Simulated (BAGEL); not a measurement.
**CH3Br (bromomethane) at HF/STO-3G**

We compute the energy of CH3Br (bromomethane). 

The results are computed with BAGEL 1.2.2.

**What was measured.**

From NIST CCCBDB, for the gas: dipole moment 1.81 D.

The runs below try to reproduce these values; the comparison stands at the end.

### 1 The system as given

The species is CH3Br (5 atoms), typed as a singlet with charge 0. As SMILES, `CBr`. Geometry: relaxed at PBE0-D4/def2-TZVP.

Bond lengths: C1–Br2 1.933 Å, C1–H3 1.086 Å, C1–H4 1.086 Å, C1–H5 1.086 Å. Angles: Br2–C1–H3 108.0°, Br2–C1–H4 108.0°, Br2–C1–H5 108.0°, H3–C1–H4 110.9°, H3–C1–H5 110.9°, H4–C1–H5 110.9°.

### 2 The energy at HF/STO-3G

input.json reads:

```json
{ "bagel" : [

{
  "title" : "molecule",
  "basis" : "sto-3g",
  "df_basis" : "qzvpp-jkfit",
  "geometry" : [
    { "atom" : "C", "xyz" : [ -0.20087789,  0.23357015,  0.16705179 ] },
    { "atom" : "Br", "xyz" : [  1.89180482, -2.20039710, -1.57451981 ] },
    { "atom" : "H", "xyz" : [  0.97604354,  1.84002633,  0.66386079 ] },
    { "atom" : "H", "xyz" : [ -0.95676834, -0.66915202,  1.84815215 ] },
    { "atom" : "H", "xyz" : [ -1.71020214,  0.79595264, -1.10454492 ] }
  ]
},
{
  "title" : "hf",
  "df" : false
},
{
  "title" : "print",
  "file" : "orbitals.molden",
  "orbitals" : true
}

]}
```

Launch:

```sh
$ BAGEL_NUM_THREADS=1 BAGEL input.json > input.out
```

Output:

```text
* using 1 threads per process

  ===============================================================
  ===============================================================

  *** Geometry ***

  { "atom" : "C", "xyz" : [     -0.200878,      0.233570,      0.167052 ] },
  { "atom" : "Br", "xyz" : [      1.891805,     -2.200397,     -1.574520 ] },
  { "atom" : "H", "xyz" : [      0.976044,      1.840026,      0.663861 ] },
  { "atom" : "H", "xyz" : [     -0.956768,     -0.669152,      1.848152 ] },
  { "atom" : "H", "xyz" : [     -1.710202,      0.795953,     -1.104545 ] },

  Number of auxiliary basis functions:      395

  Since a DF basis is specified, we compute 2- and 3-index integrals:
    o Being stored without compression. Storage requirement is 0.002 GB

  Number of basis functions:       26
  Number of electrons      :       44

    * METHOD: MOLECULE                             0.09

  *** RHF ***

  === Nuclear Repulsion ===
    89.4597432189

      * DIIS with orbital gradients will be used.

  === RHF iteration (sto-3g) ===
      0      -2583.74974075          0.01601035           0.04
      1      -2583.80860241          0.00373464           0.04
      2      -2583.81252682          0.00102956           0.04
      3      -2583.81282793          0.00008959           0.04
      4      -2583.81283051          0.00000918           0.04
      5      -2583.81283055          0.00000116           0.04
      6      -2583.81283055          0.00000029           0.04
      7      -2583.81283055          0.00000006           0.04
      8      -2583.81283055          0.00000001           0.04
    * SCF iteration converged.

    * Permanent dipole moment:
           (    0.378440,    -0.440163,    -0.314959) a.u.

    * METHOD: HF                                   0.47

    * METHOD: PRINT                                0.00

  ===============================================================
```

Run time: 0.91 s. Hardware: 1 thread of Intel Xeon Platinum 8488C (Sapphire Rapids), shared host; peak memory 0.23 GiB.

### 3 Summary of results

At HF/STO-3G:

| quantity | value |
| --- | --- |
| total energy | -2583.81283 Eh |
| dipole moment | 1.68 D |
| HOMO energy | -8.35 eV |
| LUMO energy | 9.84 eV |
| HOMO–LUMO gap | 18.19 eV |

**Reading.** The measured dipole moment is 1.81 D (NIST CCCBDB); the computed value is 0.13 D (7 %) too low.
